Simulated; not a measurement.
# An interface of BeTe on ZnS, part 2 of 3

This session takes ZnS and sets out to strain BeTe to the base's plane, then build the interface, and read its line-up and energy.

DFT r2SCAN, scalar-relativistic, plane waves, PAW. The steps go on from the part before.

**6. Changed: occupations.method tetrahedron, chi_scale 0.3, width left out**

The COD entry's cell or inner coordinates are ideal or old and differ from later refinements, so a difference from it is no clean test against experiment.

input.yaml

```yaml
crystal:
  lattice:
    - [3.8106171006, 1.2e-09, 0.0001242483]
    - [-1.9053085493, 3.3000912138, -0.0001242483]
    - [1.9054214263, -1.1000955734, 3.3284059704]
  atoms:
    - { symbol: Be, position: [-0.0028294728, 0.0028294728, 0.0084775926] }
    - { symbol: Te, position: [0.7528294728, 0.2471705272, 0.7415224074] }
basis:
  ecutwfc: 500
kpoints:
  mp_grid: { grid: [9, 9, 8] }
hamiltonian:
  xc: r2scan
scf:
  occupations: { method: tetrahedron }
  initial_density: { chi_scale: 0.3 }
output:
  forces: true
  eigenvalues: true
  stress: true
```

On the command line:

```console
$ dft run input.yaml --threads 2 --pin off --max-ram 5120MiB --backend cpu --events-out ev --progress --plain --runs-dir out
```

The log of the run, cut to the lines that bear on the results:

```text
Warning: output.forces, output.stress, relax.cell or npt_langevin: where a Kohn–Sham band that disperses or a degenerate level is filled in part under the method tetrahedron, the forces or the stress that this run publishes need not agree with its energy (scf.occupations.method in the [...]
Warning: RAYON_NUM_THREADS=2 ignored (pool sized by the plan → 2); use --threads N
[...]
Pseudopotentials: kind: paw
Pseudopotential: Be, paw, valence charge 2, recommended cutoff 500 eV (meta_gga), Be.paw
Pseudopotential: Te, paw, valence charge 16, recommended cutoff 500 eV (meta_gga), Te.paw
[...]
Free energy (F): -7088.987426 eV
[...]
E sigma→0 (E₀):  -7088.987426 eV
Fermi energy:    8.412839 eV
[...]
--- Forces (eV/Å), atoms counted from 1 ---
  atom   1  Be    -0.00001208     0.00000697    -0.00152213
  atom   2  Te     0.00001201    -0.00000693     0.00148562
[...]
--- Stress (GPa, compression-positive) ---
        8.297055       0.000965       0.000473
        0.000965       8.298169      -0.000273
        0.000474      -0.000274      -0.018952
  P = ⅓ Tr σ = 5.5254 GPa (55.254 kbar)
--- Band table (eV; the first three rows and the last of 185) ---
  k-point 0: bands = ["-29.0199", "-29.0143", "-29.0143", "-28.9909", "-28.9909", "-5.1000", "7.6850", "8.4127", "8.4128", "11.4325", "12.3722", "12.3725", "13.4493"]
[...]
```

Run time: 6.2 s. Hardware: 2 threads of Intel Xeon 6975P-C (Granite Rapids), shared host; peak memory 0.56 GiB.

```csv
run,ending,energy change,pressure (GPa),gap (eV),force (eV/Å),cycles,time
step 5,converged,0,5.5,1.84,0.00,6,12 s
variant,converged,0.0 meV/atom (σ→0),5.5,1.84,0.00,7,6.2 s
```

The changed input (smearing and start) leaves the energy the same to the digits printed.

**7. The interface cell**

6 atoms of BeTe (111) lie on 6 atoms of ZnS (111), repeated as a superlattice. The planes that meet are Zn and Te at one interface, S and Be at the other. The film continues the base's lattice.

The stack as built. Its planes from the bottom up:

```csv
plane,atoms per cell,height over the lowest (Å)
1,S,0.00
2,Zn,0.78
3,S,3.11
4,Zn,3.89
5,S,6.22
6,Zn,7.00
7,Te,9.39
8,Be,10.28
9,Te,12.72
10,Be,13.60
11,Te,16.04
12,Be,16.93
```

**8. Relaxing the stack**

input.yaml

```yaml
crystal:
  lattice:
    - [3.8106171026, 0.0, 0.0]
    - [-1.9053085513, 3.300091215, 0.0]
    - [11.4325155052, -6.6005659044, 19.3190368992]
  atoms:
    - { symbol: S, position: [0.9482345779, 0.0517654221, 0.0258812074] }
    - { symbol: Zn, position: [0.201037587, -0.201037587, 0.0661440301] }
    - { symbol: S, position: [0.9594466146, 0.0405533854, 0.1869324985] }
    - { symbol: Zn, position: [0.2122496238, -0.2122496238, 0.2271953212] }
    - { symbol: S, position: [0.9706586514, 0.0293413486, 0.3479837896] }
    - { symbol: Zn, position: [0.2234616606, -0.2234616606, 0.3882466123] }
    - { symbol: Te, position: [0.9763861845, 0.0236138155, 0.5117860754] }
    - { symbol: Be, position: [0.2177341275, -0.2177341275, 0.5577776599] }
    - { symbol: Te, position: [0.9651741477, 0.0348258523, 0.6840681176] }
    - { symbol: Be, position: [0.2065220907, -0.2065220907, 0.7300597021] }
    - { symbol: Te, position: [0.9539621109, 0.0460378891, 0.8563501598] }
    - { symbol: Be, position: [0.195310054, -0.195310054, 0.9023417443] }
basis:
  ecutwfc: 500
kpoints:
  mp_grid: { grid: [9, 9, 2] }
hamiltonian:
  xc: r2scan
scf:
  occupations: { method: gaussian, width: 0.02 }
output:
  forces: true
  stress: true
  eigenvalues: true
  populations: true
  write_density: true
  write_potential: true
  elf: true
  volumetric_format: npy
relax:
  adjacent_minimum: "off"
  f_tol: 0.02
  max_steps: 70
  cell: { fix: [a, b, gamma], stress_tol: 0.15 }
```

On the command line:

```console
$ dft run input.yaml --threads 2 --pin off --max-ram 5120MiB --backend cpu --events-out ev --progress --plain --runs-dir out
```

The log of the run:

```text
Warning: RAYON_NUM_THREADS=2 ignored (pool sized by the plan → 2); use --threads N
Engine: dft, x86_64-unknown-linux-gnu
Pseudopotentials: kind: paw
Pseudopotential: S, paw, valence charge 6, recommended cutoff 500 eV (meta_gga), S.paw
Pseudopotential: Zn, paw, valence charge 12, recommended cutoff 500 eV (meta_gga), Zn.paw
Pseudopotential: Te, paw, valence charge 16, recommended cutoff 500 eV (meta_gga), Te.paw
Pseudopotential: Be, paw, valence charge 2, recommended cutoff 500 eV (meta_gga), Be.paw
Functional definition: r2SCAN
  parameter k0 = 0.174
  parameter k1 = 0.065
  parameter a1 = 4.9479
  exchange = r2scan_x(k0 = k0, k1 = k1, a1 = a1)
  correlation = r2scan_c
Crystal: 12 atoms, lattice volume = 242.944 Å³
Basis set: ecut = 500 eV, 6077 PW (Γ), exchange–correlation on 120×120×720 points (64 copies of the dense FFT grid, shifted against one another)
Bands: 66, of which v1, the nominal top of the filled ones, is band 54 counted from 1 (53 counted from 0)
Symmetry: 2 space group operations
Space group: Cm (ITA 8), of the structure as read, at distance tolerance 6.2e-5 Å
k-points: 50 of 162 (time reversal used)
Non-local potential: S, projectors of the file, l = 0: 2, l = 1: 2, l = 2: 2
Non-local potential: Zn, projectors of the file, l = 0: 2, l = 1: 2, l = 2: 3, l = 3: 1
Non-local potential: Te, projectors of the file, l = 0: 2, l = 1: 2, l = 2: 2, l = 3: 2
Non-local potential: Be, projectors of the file, l = 0: 2, l = 1: 2, l = 2: 1
PAW form: soft (Blöchl's): semilocal exchange-correlation on the pseudo side does not see the compensation charge
PAW frozen core: S, regenerated for the run's functional (the file was generated under x = pbe(κ = 0.804, μ = 0.2195149727645171), c = pbe(β = 0.06672455060314922))
PAW frozen core: Zn, regenerated for the run's functional (the file was generated under x = pbe(κ = 0.804, μ = 0.2195149727645171), c = pbe(β = 0.06672455060314922))
PAW frozen core: Te, regenerated for the run's functional (the file was generated under x = pbe(κ = 0.804, μ = 0.2195149727645171), c = pbe(β = 0.06672455060314922))
PAW frozen core: Be, regenerated for the run's functional (the file was generated under x = pbe(κ = 0.804, μ = 0.2195149727645171), c = pbe(β = 0.06672455060314922))
PAW one-centre angular grid: S, 302 points (default); XC on 160 Gauss nodes
PAW one-centre angular grid: Zn, 590 points (default); XC on 261 of its mesh's 2673 points in the sphere
PAW one-centre angular grid: Te, 590 points (default); XC on 160 Gauss nodes
PAW one-centre angular grid: Be, 302 points (default); XC on 255 of its mesh's 2635 points in the sphere
Initial density: superposition of atomic densities (neutral atoms: chi_scale 0, normalization atom), corrected by the library's trained network
Initial wavefunctions: pseudopotential atomic-orbital guess
Functional: x = r2scan, c = r2scan; τ floored in thin density (d = 2e-4 eV/Å³)
SCF iter   1: F=—  HF=-33966.888850 eV  |F-HF|=—  |Δ(HF+E_count)|=         —  Δρ=1.09e-2  dr2=1.79e-1  dr2_τ=7.92e-2  ethr=1.77e-3  ⟨swp⟩=11.2  Hψ=17022  notcnv=0  defer=26
preconditioner: auto → Resta (q_TF=auto, 2.383 Å⁻¹)  ε∞=4.8  [insulator: Δε(μ)=2.340 eV  Ē_g=10.826 eV  σ=0.020 eV  W_gap=1.00  n_scr=68 (ndim 8)  ℏωp=21.0 eV  f_vac=0.015  D(μ)=0.00/eV (n_scr^D=0)  ε∞_Penn≈4.8]
SCF iter   2: F=—  HF=-33967.003477 eV  |F-HF|=—  |Δ(HF+E_count)|=   1.15e-1  Δρ=2.42e-3  dr2=2.01e-2  dr2_τ=9.10e-4  ethr=1.66e-4  ⟨swp⟩=3.0  Hψ=6162  notcnv=0  defer=262
SCF iter   3: F=—  HF=-33966.998502 eV  |F-HF|=—  |Δ(HF+E_count)|=   4.97e-3  Δρ=2.61e-3  dr2=1.19e-2  dr2_τ=9.10e-5  ethr=1.86e-5  ⟨swp⟩=2.4  Hψ=5046  notcnv=0  defer=262
SCF iter   4: F=—  HF=-33966.997961 eV  |F-HF|=—  |Δ(HF+E_count)|=   5.42e-4  Δρ=9.36e-4  dr2=2.26e-3  dr2_τ=3.36e-5  ethr=1.10e-5  ⟨swp⟩=3.0  Hψ=5158  notcnv=0  defer=262
SCF iter   5: F=—  HF=-33966.997860 eV  |F-HF|=—  |Δ(HF+E_count)|=   1.00e-4  Δρ=2.21e-4  dr2=1.27e-4  dr2_τ=2.20e-6  ethr=2.10e-6  ⟨swp⟩=2.0  Hψ=4384  notcnv=0  defer=262
SCF iter   6: F=—  HF=-33966.997874 eV  |F-HF|=—  |Δ(HF+E_count)|=   1.33e-5  Δρ=1.24e-4  dr2=2.65e-5  dr2_τ=4.82e-7  ethr=1.17e-7  ⟨swp⟩=2.0  Hψ=4837  notcnv=0  defer=262
SCF iter   7: F=—  HF=-33966.997764 eV  |F-HF|=—  |Δ(HF+E_count)|=   1.09e-4  Δρ=2.75e-5  dr2=2.42e-6  dr2_τ=4.19e-8  ethr=2.45e-8  ⟨swp⟩=2.0  Hψ=4938  notcnv=0  defer=262
SCF iter   8: F=—  HF=-33966.997765 eV  |F-HF|=—  |Δ(HF+E_count)|=   8.06e-7  Δρ=8.68e-6  dr2=2.57e-7  dr2_τ=6.78e-9  ethr=2.24e-9  ⟨swp⟩=2.0  Hψ=5279  notcnv=0  defer=261
SCF iter   9: F=-33966.997765 eV  HF=-33966.997765 eV  |F-HF|=1.34e-8  |Δ(HF+E_count)|=   1.05e-7  Δρ=3.87e-6  dr2=3.92e-8  dr2_τ=5.54e-10  ethr=9.26e-11  ⟨swp⟩=16.3  Hψ=25873  notcnv=0
SCF 1 converged in 9 iterations: F = -33966.997765 eV  dr2 = 3.92e-8
relax step   1: F+E_penalty+E_count = -33966.99776524 eV  Δ(F+E_penalty+E_count) = +0.000e0 eV  max|allowed force component| = 2.075e0 eV/Å  Δτ_max = 0.0000 Å  P = +3.406 GPa  Ω = 242.944 Å³  fix = [a, b, gamma]  reactions: a +4.361, b +4.361 GPa; gamma -2.518 GPa/rad  (9 SCF iters, dr2 threshold 1.00e-7 eV, accepted)
[... 15 lines left out ...]
relax step   2: F+E_penalty+E_count = -33967.41842898 eV  Δ(F+E_penalty+E_count) = -4.207e-1 eV  max|allowed force component| = 6.586e-1 eV/Å  Δτ_max = 0.1910 Å  P = +3.258 GPa  Ω = 241.649 Å³  energy of the carried Pulay correction = +2.059e-4 eV  fix = [a, b, gamma]  reactions: a +4.572, b +4.572 GPa; gamma -2.640 GPa/rad  (9 SCF iters, dr2 threshold 1.20e-6 eV, accepted)
[... 11 lines left out ...]
relax step   3: F+E_penalty+E_count = -33967.44835670 eV  Δ(F+E_penalty+E_count) = -2.993e-2 eV  max|allowed force component| = 2.980e-1 eV/Å  Δτ_max = 0.0748 Å  P = +2.756 GPa  Ω = 243.084 Å³  energy of the carried Pulay correction = -2.208e-5 eV  fix = [a, b, gamma]  reactions: a +4.308, b +4.308 GPa; gamma -2.488 GPa/rad  (7 SCF iters, dr2 threshold 1.20e-6 eV, accepted)
[... 11 lines left out ...]
relax step   4: F+E_penalty+E_count = -33967.45555132 eV  Δ(F+E_penalty+E_count) = -7.195e-3 eV  max|allowed force component| = 2.115e-2 eV/Å  Δτ_max = 0.0261 Å  P = +2.874 GPa  Ω = 242.692 Å³  energy of the carried Pulay correction = +4.010e-5 eV  fix = [a, b, gamma]  reactions: a +4.349, b +4.349 GPa; gamma -2.511 GPa/rad  (6 SCF iters, dr2 threshold 1.20e-6 eV, accepted)
[... 9 lines left out ...]
relax step   5: F+E_penalty+E_count = -33967.45561747 eV  Δ(F+E_penalty+E_count) = -6.615e-5 eV  max|allowed force component| = 3.780e-3 eV/Å  Δτ_max = 0.0012 Å  P = +2.897 GPa  Ω = 242.618 Å³  energy of the carried Pulay correction = +5.177e-5 eV  fix = [a, b, gamma]  reactions: a +4.350, b +4.350 GPa; gamma -2.512 GPa/rad  (5 SCF iters, dr2 threshold 2.80e-8 eV, accepted)
[... 9 lines left out ...]
relax step   6: F+E_penalty+E_count = -33967.45556602 eV  Δ(F+E_penalty+E_count) = +5.145e-5 eV  max|allowed force component| = 3.762e-3 eV/Å  Δτ_max = 0.0000 Å  P = +2.897 GPa  Ω = 242.618 Å³  fix = [a, b, gamma]  reactions: a +4.350, b +4.350 GPa; gamma -2.512 GPa/rad  stress off target by 1.01e-2 GPa on what of the cell is left free  SCF on the basis re-selected at this cell (its energy is not comparable with the rows above)  (4 SCF iters)
basis re-selected at this cell: Δ(F+E_penalty+E_count) = +5.145e-5 eV, ΔP = -0.000 GPa vs the last step (what re-selecting the basis moved, of the pressure what is left beyond the Pulay correction that the steps carried, after the strain that the cell walked since its last selection, with what the two solves' SCF thresholds leave and, on support functions, any second-order correction that the steps lacked; it is no measure of the basis error at this ecutwfc). This SCF's stress stands 1.01e-2 GPa from its target on what of the cell is left free (relax.cell.stress_tol is 1.50e-1 GPa) and its largest allowed force component is 3.76e-3 eV/Å (relax.f_tol is 2.00e-2 eV/Å): within both
SCF converged after 4 iterations
Free energy (F): -33967.455566 eV
Harris-Foulkes:  -33967.455566 eV  (|F-HF|=2.98e-10)
Internal energy: -33967.455566 eV  (E = F + TS)
E sigma→0 (E₀):  -33967.455566 eV
Fermi energy:    8.541348 eV
--- Per-component energies (eV) ---
  E_band       = -801.718065
  E_kinetic    = 1317.422942
  E_local      = -10234.601661  (includes V_loc(G=0)·N_el)
  E_nonlocal   = 1023.576143
  E_hartree    = 5162.472170
  E_xc         = -1050.838170
  E_vxc        = -847.586757  (∫ρ·V_xc dr)
  E_paw        = -21624.094187  (= ΣΔE_a)
  E_vpaw       = -2430.276118  (= ΣTr[D̂ρ^β])
  E_aug_tail   = -0.000308  (compensation charges beyond the density's cutoff)
  E_vtau       = 44.803362  (kinetic-family band-sum trace: ∫τ·v_τ [+ j·A + Jᵃ·Aᵃ] dr)
  E_ewald      = -8561.333824
  E_core_change = -0.058671  (= ΣΔE_core)
  E_smearing   = -0.000000  (= −TS)
  E_closure    = 0.000000  (closes the sum)
  Σ components = -33967.455566   (vs F -33967.455566, Δ=0.00e0)
--- Forces (eV/Å), atoms counted from 1 ---
  atom   1  S      0.00000034    -0.00000020    -0.00376011
  atom   2  Zn     0.00000190    -0.00000110     0.00322623
  atom   3  S     -0.00000145     0.00000084    -0.00264024
  atom   4  Zn     0.00000056    -0.00000032     0.00293316
  atom   5  S     -0.00000339     0.00000196    -0.00297343
  atom   6  Zn     0.00000215    -0.00000124     0.00138862
  atom   7  Te     0.00000029    -0.00000017    -0.00105224
  atom   8  Be    -0.00000173     0.00000100     0.00118403
  atom   9  Te     0.00000030    -0.00000017    -0.00140815
  atom  10  Be    -0.00000116     0.00000067     0.00139355
  atom  11  Te    -0.00000082     0.00000048    -0.00189666
  atom  12  Be     0.00000365    -0.00000211     0.00362816
  max |Σ_I F_I| component: 2.29e-5 eV/Å
--- Stress (GPa, compression-positive) ---
        4.350252      -0.000000      -0.000076
       -0.000000       4.350252       0.000044
       -0.000076       0.000044      -0.010124
  P = ⅓ Tr σ = 2.8968 GPa (28.968 kbar)
--- Band table (eV; the first three rows and the last of 50) ---
  k-point 0: bands = ["-29.7078", "-29.6949", "-29.6949", "-29.6692", "-29.6692", "-29.6034", "-29.5953", "-29.5953", "-29.5742", "-29.5742", "-29.4787", "-29.4693", "-29.4693", "-29.4482", "-29.4482", "-7.3686", "-7.0727", "-6.6975", "-5.5130", "-5.0458", "-4.5354", "-0.2474", "-0.2401", "-0.2401", "-0.1939", "-0.1939", "-0.1497", "-0.1497", "-0.1417", "0.2017", "0.2682", "0.2682", "0.2796", "0.2796", "0.3021", "0.3021", "1.0172", "2.2647", "2.3953", "4.6377", "4.7777", "5.4311", "5.4311", "5.6990", "5.6990", "6.0701", "6.0701", "6.6300", "6.8707", "6.8707", "7.2881", "7.2881", "7.7159", "7.7159", "9.3667", "10.1375", "10.1787", "11.8056", "12.0356", "12.0356", "12.0415", "12.1640", "12.5746", "12.5746", "12.6539", "12.8717"]
[... 3 lines left out ...]
--- Relaxed structure (5 steps of the walk, 5 accepted, 1 SCFs on fresh bases) ---
  F+E_penalty+E_count = -33967.45556602 eV   max|allowed force component| = 3.762e-3 eV/Å   (the final SCF, on the basis selected at the relaxed cell)
  cell:  # Å, volume = 242.6180 Å³
    - [3.8106171020681696, 3.3352509861440514e-10, -6.502256295169904e-5]
    - [-1.9053085507452434, 3.3000912146532375, 6.502255033733377e-5]
    - [11.432185852143578, -6.600375579087184, 19.292831984449226]
  atoms:
    - { symbol: S, position: [0.9628840522417034, 0.03711594775829694, 0.018545758752616093] }
    - { symbol: Zn, position: [0.21564207176497893, -0.21564207176497896, 0.05883339526837398] }
    - { symbol: S, position: [0.9738534044248224, 0.026146595575178178, 0.17972784998845834] }
    - { symbol: Zn, position: [0.22631896091296544, -0.22631896091296522, 0.220161769296023] }
    - { symbol: S, position: [0.9844604667355566, 0.015539533264444017, 0.3410911183127971] }
    - { symbol: Zn, position: [0.23606776765220105, -0.2360677676522005, 0.38195414683545353] }
    - { symbol: Te, position: [0.9628440034809469, 0.03715599651905355, 0.5185661827295477] }
    - { symbol: Be, position: [0.20404067825382444, -0.20404067825382421, 0.564634535809862] }
    - { symbol: Te, position: [0.9516478457750526, 0.04835215422494765, 0.6908308738411322] }
    - { symbol: Be, position: [0.1925711503509222, -0.1925711503509211, 0.7370358749390574] }
    - { symbol: Te, position: [0.9406257588870166, 0.059374241112985615, 0.8630082816679592] }
    - { symbol: Be, position: [0.17922127012001576, -0.17922127012001488, 0.9103771307587198] }
--- Löwdin populations: 12 sites ---
  site symbol       q [e]
     0      S      7.1096
     1     Zn     10.6923
     2      S      7.1191
     3     Zn     10.6927
     4      S      7.1181
     5     Zn     10.7283
     6     Te     16.9432
     7     Be      0.6799
     8     Te     16.9325
     9     Be      0.6799
    10     Te     16.9396
    11     Be      0.6516
  spilling = 0.015862 (of n_electrons = 108.000000)
```

It took 5.7 min on 2 threads of Intel Xeon 6975P-C (Granite Rapids), shared host; peak memory 1.7 GiB.

The steps of the relaxation:

| step | energy from step 1 (eV/cell) | largest force component (eV/Å) | pressure (GPa) | volume (Å³) |
| --- | --- | --- | --- | --- |
| 1 | 0.0000 | 2.0754 | 3.41 | 242.94 |
| 2 | -0.4207 | 0.6586 | 3.26 | 241.65 |
| 3 | -0.4506 | 0.2980 | 2.76 | 243.08 |
| 4 | -0.4578 | 0.0212 | 2.87 | 242.69 |
| 5 | -0.4579 | 0.0038 | 2.90 | 242.62 |
| 6 | -0.4578 | 0.0038 | 2.90 | 242.62 |

Step 1 is the start. Step 6 repeats the geometry before it on a plane-wave basis chosen anew for that cell, so its energy need not be comparable with the rows above.

|  | before | after | change |
| --- | --- | --- | --- |
| a (Å) | 3.811 | 3.811 | 0.0 % |
| b (Å) | 3.811 | 3.811 | 0.0 % |
| c (Å) | 23.399 | 23.377 | -0.1 % |
| α (°) | 119.25 | 119.28 | 0.0 % |
| β (°) | 60.75 | 60.72 | 0.0 % |
| volume (Å³/atom) | 20.25 | 20.22 | -0.1 % |
| shortest distance (Å) | 2.334 | 2.087 | -10.6 % |
| space group (0.01 Å) | P3m1 | P3m1 | same |

Plane-averaged electrostatic potential energy of an electron across the stack, counted from the valence-band top:

(z (Å), V (eV)): (0.00, -4.23), (0.43, -8.03), (0.86, -9.74), (1.07, -8.23), (1.50, -4.30), (1.93, 0.45), (2.36, 2.34), (2.79, -0.19), (3.22, -5.12), (3.43, -6.95), (3.86, -9.87), (4.29, -7.27), (4.72, -3.16), (5.14, 1.39), (5.36, 2.29), (5.79, 1.05), (6.22, -4.12), (6.65, -7.83), (7.07, -9.66), (7.50, -6.37), (7.72, -4.38), (8.15, 0.34), (8.57, 2.42), (9.00, 0.75), (9.43, -2.45), (9.65, -1.50), (10.08, -0.23), (10.50, -6.03), (10.93, -6.03), (11.36, -0.85), (11.58, 1.17), (12.00, 2.40), (12.43, -0.29), (12.86, -2.10), (13.29, 0.24), (13.72, -4.37), (13.93, -6.94), (14.36, -4.63), (14.79, 0.32), (15.22, 2.46), (15.65, 0.93), (15.86, -1.28), (16.29, -1.29), (16.72, 0.05), (17.15, -5.64), (17.58, -5.90), (18.01, -0.99), (18.22, 1.06), (18.65, 2.14), (19.08, -1.63)

By site:

```csv
atom,Löwdin electrons
S1,7.11
Zn2,10.69
S3,7.12
Zn4,10.69
S5,7.12
Zn6,10.73
Te7,16.94
Be8,0.68
Te9,16.93
Be10,0.68
Te11,16.94
Be12,0.65
```

The Löwdin counts miss 1.71 of the 108 electrons, which the atomic orbitals do not span, so they are no charges.

Density in a lattice plane of the grid's cell (edges 3.81 and 23.38 Å, at 0.026 of the third edge), which holds S and Te.

Ten even steps from ' ' (0.03 e/Å³) to '@' (11.93 e/Å³):
```
            
          ..
@@..      ==
            
            
##        %%
            
            
..        ::
%%..      ..
            
            
            
            
            
            
            
            
            
            
```
Columns run along the first of these edges and rows up along the second, over one cell in 6 and 20 even steps from the bottom left corner. Atoms in the plane (fractional): S at (0.96, 0.02), S at (0.97, 0.18), S at (0.98, 0.34), Te at (0.96, 0.52), Te at (0.95, 0.69), Te at (0.94, 0.86).

ELF in the same plane.

Ten even steps from ' ' (0.01) to '@' (0.87):
```
==%%==......
##%%--@@**==
  ==**::**::
%%@@##    ==
%%--::####**
  ********  
++++**  ::**
--++==::--::
++@@==%%##--
  --**..**==
**##**..  ::
++......**##
  @@==..%%##
@@@@##..  ++
........--==
##%%::..@@##
@@@@##  ::%%
............
@@==....@@%%
==%%**  ++@@
```
Columns run along the first of these edges and rows up along the second, over one cell in 6 and 20 even steps from the bottom left corner. Atoms in the plane (fractional): S at (0.96, 0.02), S at (0.97, 0.18), S at (0.98, 0.34), Te at (0.96, 0.52), Te at (0.95, 0.69), Te at (0.94, 0.86).

Both are smooth fields of the valence electrons: close to the nuclei they are not physical.

Maxima of ELF outside the ion cores: 0.93 on the S–Be line, 1.0 Å from S; 0.90 on the S–Zn line, 0.8 Å from S; 0.90 on the Be–Te line, 1.0 Å from Be.

(Part 2 of 3 ends here.)
